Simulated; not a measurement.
**WH+ (septet): correlated methods under varied settings at distance W1–H2 = 1.821 Å**

What do other methods and options give for WH+ (septet) at this geometry, and how long do they take?

Computed with an electronic-structure code, Gaussian basis. Level: the settings change from run to run.

31 further runs of the same task are left out: 29 that didn't finish, 2 set aside as unsound or not needed.

**1. What is computed**

The geometry derives from a PBE0/def2-TZVP stationary point (not a proven minimum). One bond is set to the value named and the two fragments are kept rigid. No spin-orbit coupling is included. Elements past krypton take def2 core potentials.

2 atoms, charge 1, spin multiplicity 7.

Atoms are counted from 1 here; the program's logs count them from 0.

Bond lengths: W1–H2 1.821 Å.

Geometry (Å):

```csv
atom,x (Å),y (Å),z (Å)
W1,0.00000,0.00000,0.00000
H2,0.00000,0.00000,1.82100
```

**2. CASSCF(6,8)/def2-SVPD**

in.yaml reads:

```yaml
crystal:
  periodic: [false, false, false]
  atoms:
    - {symbol: W, position_ang: [0.000000, 0.000000, 0.000000]}
    - {symbol: H, position_ang: [0.000000, 0.000000, 1.821000]}
basis:
  gaussian: {orbitals: def2-SVPD}
total_charge: 1
magnetization: {spin_polarized: false, initial_magnetization: 6}
hamiltonian: {pseudopotentials: {relativity: none}}
correlation: {active_space: {window: {electrons: 6, orbitals: 8}}}
```

On the command line:

```console
$ dft run in.yaml --threads 1 --pin off --events-out ev --progress --plain --max-ram 2393MiB
```

The log of the run:

```text
Functional definition: HF
  name "HF"
  cite "Fock, Z. Phys. 61, 126 (1930) doi:10.1007/BF01340294"
  parent pbe
  exchange = exact_x
  correlation = 0
401 factors; integrals over basis functions are off by at most 1.3e-3 eV
mean field evaluation 1: about -1810.5747 eV, gradient 1.7e1 eV
mean field evaluation 2: about -1810.5791 eV, gradient 1.7e1 eV
mean field evaluation 4: about -1811.9600 eV, gradient 2.5e0 eV
mean field evaluation 8: about -1811.9932 eV, gradient 8.3e-2 eV
mean field evaluation 16: about -1810.1931 eV, gradient 3.8e-6 eV
mean field -1811.99323172 eV, -66.5895230527 hartree, gradient 2.4e-6 eV, S^2 12.000000; 3 other end points of the search recorded, 0 dependent functions left out
reference -1811.99323172 eV, -66.5895230527 hartree; 10, 4 occupied and 33, 39 virtual orbitals, 401 factors
state -1812.11352184 eV, -66.5939436329 hartree
Total energy: -1812.11352184 eV, -66.5939436329 hartree
```

Wall time 4.3 s (1 thread of Arm Neoverse N1, shared host).

From the report: 28 determinants; active occupations 1.00, 1.00, 1.00, 1.00, 1.00, 1.00, 0.00, 0.00.

**3. CCSD(T) on UHF/def2-TZVP**

in.yaml reads:

```yaml
crystal:
  periodic: [false, false, false]
  atoms:
    - {symbol: W, position_ang: [0.000000, 0.000000, 0.000000]}
    - {symbol: H, position_ang: [0.000000, 0.000000, 1.821000]}
basis:
  gaussian: {orbitals: def2-TZVP}
total_charge: 1
magnetization: {spin_polarized: true, initial_magnetization: 6}
hamiltonian: {pseudopotentials: {relativity: scalar}}
correlation: {method: ccsd_t, electrons: valence}
accuracy: high
```

Launched as before.

The log of the run:

```text
Functional definition: HF
  name "HF"
  cite "Fock, Z. Phys. 61, 126 (1930) doi:10.1007/BF01340294"
  parent pbe
  exchange = exact_x
  correlation = 0
775 factors; integrals over basis functions are off by at most 3.3e-9 eV
mean field evaluation 1: about -1810.7856 eV, gradient 1.6e1 eV
mean field evaluation 2: about -1810.7952 eV, gradient 1.6e1 eV
mean field evaluation 4: about -1812.2707 eV, gradient 1.6e0 eV
mean field evaluation 8: about -1812.3147 eV, gradient 1.1e-1 eV
mean field evaluation 16: about -1812.0969 eV, gradient 5.3e0 eV
mean field evaluation 32: about -1812.3033 eV, gradient 4.7e-1 eV
mean field evaluation 64: about -1810.2681 eV, gradient 6.4e-4 eV
mean field evaluation 96: about -1810.5314 eV, gradient 6.7e-2 eV
mean field evaluation 128: about -1810.3094 eV, gradient 8.5e-1 eV
mean field evaluation 160: about -1810.1098 eV, gradient 5.2e0 eV
mean field evaluation 192: about -1807.8233 eV, gradient 1.1e-1 eV
mean field -1812.31519761 eV, -66.6013550809 hartree, gradient 9.9e-8 eV, S^2 12.004793; 5 other end points of the search recorded, 0 dependent functions left out
determinant -1812.31519761 eV, -66.6013550809 hartree, with singles and doubles -1818.02348863 eV, -66.8111309066 hartree
determinant -1810.53150365 eV, -66.5358055370 hartree, with singles and doubles -1816.11310200 eV, -66.7409254930 hartree
determinant -1810.26808709 eV, -66.5261251568 hartree, with singles and doubles -1815.81828721 eV, -66.7300912492 hartree
determinant -1810.23812096 eV, -66.5250239220 hartree, with singles and doubles -1815.74806253 eV, -66.7275105399 hartree
reference -1812.31519761 eV, -66.6013550809 hartree; 10, 4 occupied and 36, 42 virtual orbitals, 775 factors
second order -5.67338302 eV of doubles, -0.00000000 eV of singles
cycle   1  -5.74205379 eV  change   -3.0e-1 eV  update   1.3e-2
cycle   2  -5.75500895 eV  change   -1.3e-2 eV  update   3.4e-3
cycle   3  -5.75557138 eV  change   -5.6e-4 eV  update   1.2e-3
cycle   4  -5.75592544 eV  change   -3.5e-4 eV  update   6.1e-4
cycle   5  -5.75597326 eV  change   -4.8e-5 eV  update   4.0e-4
cycle   6  -5.75604405 eV  change   -7.1e-5 eV  update   1.4e-4
cycle   7  -5.75601194 eV  change    3.2e-5 eV  update   4.7e-5
cycle   8  -5.75600271 eV  change    9.2e-6 eV  update   1.9e-5
cycle   9  -5.75600361 eV  change   -9.0e-7 eV  update   5.4e-6
cycle  10  -5.75600424 eV  change   -6.3e-7 eV  update   1.4e-6
cycle  11  -5.75600454 eV  change   -3.1e-7 eV  update   4.2e-7
cycle  12  -5.75600458 eV  change   -4.2e-8 eV  update   1.4e-7
cycle  13  -5.75600456 eV  change    2.3e-8 eV  update   7.5e-8
cycle  14  -5.75600455 eV  change    1.2e-8 eV  update   5.5e-8
cycle  15  -5.75600457 eV  change   -1.6e-8 eV  update   4.0e-8
cycle  16  -5.75600456 eV  change    7.6e-9 eV  update   2.3e-8
cycle  17  -5.75600457 eV  change   -1.1e-8 eV  update   1.2e-8
cycle  18  -5.75600455 eV  change    1.5e-8 eV  update   3.5e-8
cycle  19  -5.75600455 eV  change    4.4e-9 eV  update   1.0e-8
cycle  20  -5.75600455 eV  change    1.2e-9 eV  update   3.2e-9
cycle  21  -5.75600455 eV  change   1.4e-10 eV  update   1.1e-9
perturbative correction -0.09553783 eV, -0.0035109504 hartree
Total energy: -1818.16673999 eV, -66.8163952969 hartree
Relativity: scalar
```

Wall time 7.5 s (1 thread of Arm Neoverse N1, shared host).

From the report: ⟨S²⟩ of the determinant 12.005 (pure septet: 12.00); correlation -5.8515 eV; T1 0.013; largest double amplitude 0.03.

**4. CCSD(T) on ROHF/def2-TZVP**

in.yaml reads:

```yaml
crystal:
  periodic: [false, false, false]
  atoms:
    - {symbol: W, position_ang: [0.000000, 0.000000, 0.000000]}
    - {symbol: H, position_ang: [0.000000, 0.000000, 1.821000]}
basis:
  gaussian: {orbitals: def2-TZVP}
total_charge: 1
magnetization: {spin_polarized: false, initial_magnetization: 6}
correlation: {method: ccsd_t, electrons: valence, diis_vectors: 1}
accuracy: high
output: {forces: true}
```

Same command.

The log of the run:

```text
Functional definition: HF
  name "HF"
  cite "Fock, Z. Phys. 61, 126 (1930) doi:10.1007/BF01340294"
  parent pbe
  exchange = exact_x
  correlation = 0
775 factors; integrals over basis functions are off by at most 3.3e-9 eV
mean field evaluation 1: about -1810.6824 eV, gradient 1.8e1 eV
mean field evaluation 2: about -1810.6898 eV, gradient 1.8e1 eV
mean field evaluation 4: about -1812.1571 eV, gradient 2.3e0 eV
mean field evaluation 8: about -1812.1869 eV, gradient 1.0e-1 eV
mean field evaluation 16: about -1812.1870 eV, gradient 7.0e-9 eV
mean field evaluation 32: about -1810.5496 eV, gradient 1.2e0 eV
mean field evaluation 64: about -1810.1498 eV, gradient 1.3e-3 eV
mean field evaluation 96: about -1810.4138 eV, gradient 9.3e-1 eV
mean field evaluation 128: about -1810.1216 eV, gradient 3.5e0 eV
mean field evaluation 160: about -1812.1870 eV, gradient 1.4e-2 eV
mean field evaluation 192: about -1807.6652 eV, gradient 3.5e0 eV
mean field -1812.18697542 eV, -66.5966430022 hartree, gradient 7.0e-9 eV, S^2 12.000000; 5 other end points of the search recorded, 0 dependent functions left out
mean field evaluation 224: about -1812.3149 eV, gradient 1.7e-4 eV
determinant -1812.18697542 eV, -66.5966430022 hartree, with singles and doubles -1818.03238552 eV, -66.8114578613 hartree
determinant -1810.41384750 eV, -66.5314817532 hartree, with singles and doubles -1816.12580904 eV, -66.7413924678 hartree
determinant -1810.14978887 eV, -66.5217777775 hartree, with singles and doubles -1815.83419643 eV, -66.7306759020 hartree
determinant -1810.13643133 eV, -66.5212868970 hartree, with singles and doubles -1815.76456842 eV, -66.7281171202 hartree
reference -1812.18697542 eV, -66.5966430022 hartree; 10, 4 occupied and 36, 42 virtual orbitals, 775 factors
second order -5.75192882 eV of doubles, -0.09600957 eV of singles
cycle   1  -5.86907081 eV  change   -2.8e-1 eV  update   1.3e-2
cycle   2  -5.88068859 eV  change   -1.2e-2 eV  update   3.5e-3
cycle   3  -5.88110228 eV  change   -4.1e-4 eV  update   1.3e-3
cycle   4  -5.88164782 eV  change   -5.5e-4 eV  update   7.7e-4
cycle   5  -5.88168810 eV  change   -4.0e-5 eV  update   5.2e-4
cycle   6  -5.88176303 eV  change   -7.5e-5 eV  update   2.4e-4
cycle   7  -5.88168744 eV  change    7.6e-5 eV  update   1.0e-4
cycle   8  -5.88166566 eV  change    2.2e-5 eV  update   4.6e-5
cycle   9  -5.88163993 eV  change    2.6e-5 eV  update   2.8e-5
cycle  10  -5.88163502 eV  change    4.9e-6 eV  update   1.8e-5
cycle  11  -5.88163011 eV  change    4.9e-6 eV  update   1.3e-5
cycle  12  -5.88163036 eV  change   -2.6e-7 eV  update   8.5e-6
cycle  13  -5.88163047 eV  change   -1.1e-7 eV  update   5.5e-6
cycle  14  -5.88163100 eV  change   -5.3e-7 eV  update   2.9e-6
cycle  15  -5.88163132 eV  change   -3.2e-7 eV  update   1.7e-6
cycle  16  -5.88163146 eV  change   -1.3e-7 eV  update   1.0e-6
cycle  17  -5.88163162 eV  change   -1.7e-7 eV  update   7.6e-7
cycle  18  -5.88163168 eV  change   -5.9e-8 eV  update   5.5e-7
cycle  19  -5.88163180 eV  change   -1.2e-7 eV  update   3.9e-7
cycle  20  -5.88163178 eV  change    2.7e-8 eV  update   2.2e-7
cycle  21  -5.88163180 eV  change   -2.5e-8 eV  update   1.3e-7
cycle  22  -5.88163173 eV  change    7.0e-8 eV  update   7.1e-8
cycle  23  -5.88163176 eV  change   -2.7e-8 eV  update   4.7e-8
cycle  24  -5.88163173 eV  change    2.3e-8 eV  update   3.4e-8
cycle  25  -5.88163174 eV  change   -2.5e-9 eV  update   2.8e-8
cycle  26  -5.88163172 eV  change    1.7e-8 eV  update   2.0e-8
cycle  27  -5.88163178 eV  change   -5.6e-8 eV  update   3.9e-8
cycle  28  -5.88163177 eV  change    8.6e-9 eV  update   1.3e-8
cycle  29  -5.88163177 eV  change   -2.5e-9 eV  update   7.5e-9
cycle  30  -5.88163177 eV  change    1.8e-9 eV  update   5.0e-9
cycle  31  -5.88163177 eV  change  -6.4e-11 eV  update   2.1e-9
cycle  32  -5.88163177 eV  change   4.3e-10 eV  update  7.8e-10
perturbative correction -0.09798138 eV, -0.0036007495 hartree
the calculation of the forces begins
Total energy: -1818.16658857 eV, -66.8163897324 hartree
Atom 0 at     0.000000     0.000000     0.000000 Å, force    -0.000000     0.000000    -1.365772 eV/Å
Atom 1 at     0.000000     0.000000     1.821000 Å, force     0.000000    -0.000000     1.365772 eV/Å
Dipole moment:     0.000000     0.000000     0.178446 e Å
```

Wall time 27 s (1 thread of Arm Neoverse N1, shared host); peak memory 0.27 GiB.

From the report: correlation -5.9796 eV; T1 0.015; largest double amplitude 0.03.

**5. The runs in one table**

```csv
level,correlated,functions,energy (eV),time
"CASSCF(6,8)/def2-SVPD",,43,-1812.1135,4.3 s
CCSD(T) on UHF/def2-TZVP (relativity set),valence,46,-1818.1667,7.5 s
CCSD(T) on ROHF/def2-TZVP,valence,46,-1818.1666,27 s
```

**6. What came out**

| quantity | value |
| --- | --- |
| runs | 3 |
| quickest | CASSCF(6,8)/def2-SVPD, 4.3 s |
| slowest | CCSD(T) on ROHF/def2-TZVP, 27 s |

**Reading.** Total energies in different bases, with other cores or another treatment of relativity can't be set against each other. CCSD(T) on ROHF/def2-TZVP took 6 times as long as CASSCF(6,8)/def2-SVPD; the jobs differ in more than the method.
